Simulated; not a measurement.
# TiAu: the cost of one run

Method: DFT PBE, scalar-relativistic, plane waves, PAW.

**1. The system as given**

The structure is orthorhombic, space group Pmma (No. 51). The conventional cell has a = 4.654 Å, b = 2.945 Å, c = 4.962 Å, α = 90.00°, β = 90.00°, γ = 90.00°. Around Ti (site symmetry mm2) lie 8 Au at 2.83 to 2.90 Å and 4 Ti at 2.94 to 2.96 Å. Au (site symmetry mm2) is surrounded by 8 Ti at 2.83 to 2.90 Å and 4 Au at 2.93 to 2.94 Å.

Coordinates:

```cif
data_structure
_symmetry_space_group_name_H-M 'Pmma'
_symmetry_Int_Tables_number 51
_cell_length_a 4.6542
_cell_length_b 2.9445
_cell_length_c 4.9615
_cell_angle_alpha 90.000
_cell_angle_beta 90.000
_cell_angle_gamma 90.000
_cell_volume 67.99
loop_
_atom_site_label
_atom_site_type_symbol
_atom_site_symmetry_multiplicity
_atom_site_Wyckoff_symbol
_atom_site_fract_x
_atom_site_fract_y
_atom_site_fract_z
_atom_site_occupancy
Ti1 Ti 2 e 0.75000 0.00000 0.81538 1
Au1 Au 2 f 0.75000 0.50000 0.31992 1
```

An earlier run at PBE left this cell at 16.999 Å³/atom and 0.00 GPa (8×8×8 mesh). 

**2. Field gradients and densities at the nuclei**

The input, input.yaml:

```yaml
crystal:
  lattice:
    - [-4.6541852084, 0.0, 0.0]
    - [0.0, 0.0, -4.9615148479]
    - [0.0, -5.8890544469, 0.0]
  atoms:
    - { symbol: Ti, position: [-0.25, -0.8153779559, 0.0], spin: 0.6 }
    - { symbol: Ti, position: [-0.75, -0.1846220441, 0.0], spin: 0.6 }
    - { symbol: Au, position: [-0.25, -0.3199215698, -0.2499999821] }
    - { symbol: Au, position: [-0.75, -0.6800784302, -0.2499999821] }
    - { symbol: Ti, position: [-0.25, -0.8153779058, 0.5], spin: -0.6 }
    - { symbol: Ti, position: [-0.75, -0.1846220942, 0.5], spin: -0.6 }
    - { symbol: Au, position: [-0.25, -0.3199215698, 0.2499999821] }
    - { symbol: Au, position: [-0.75, -0.6800784302, 0.2499999821] }
basis:
  ecutwfc: 420
  ecutrho_ratio: 4
kpoints:
  mp_grid: { grid: [8, 8, 8] }
hamiltonian:
  xc: pbe
scf:
  occupations: { method: gaussian, width: 0.05 }
  lower_state_search: "off"
output:
  forces: true
  stress: true
  eigenvalues: true
  populations: true
  efg:
    contact_densities: true
    quadrupole_moments_barn: { Ti: 0.247, Au: 0.547 }
magnetization:
  spin_polarized: true
checkpoint:
  read: start.run
  write: ck
  compress: false
  write_wavefunctions: false
  write_every: 100000
```

The run starts from a saved state of the same cell, the folder start.run.

Launch:

```bash
$ dft run input.yaml --threads 4 --pin off --max-ram 10240MiB --backend cpu --events-out ev --progress --plain --runs-dir out
```

**Question.** How long does this run take on 4 threads of AMD EPYC 9R45 (Zen 5), shared host, and how much memory does it need?

About 8.7 s, with a peak of 1.8 GiB.
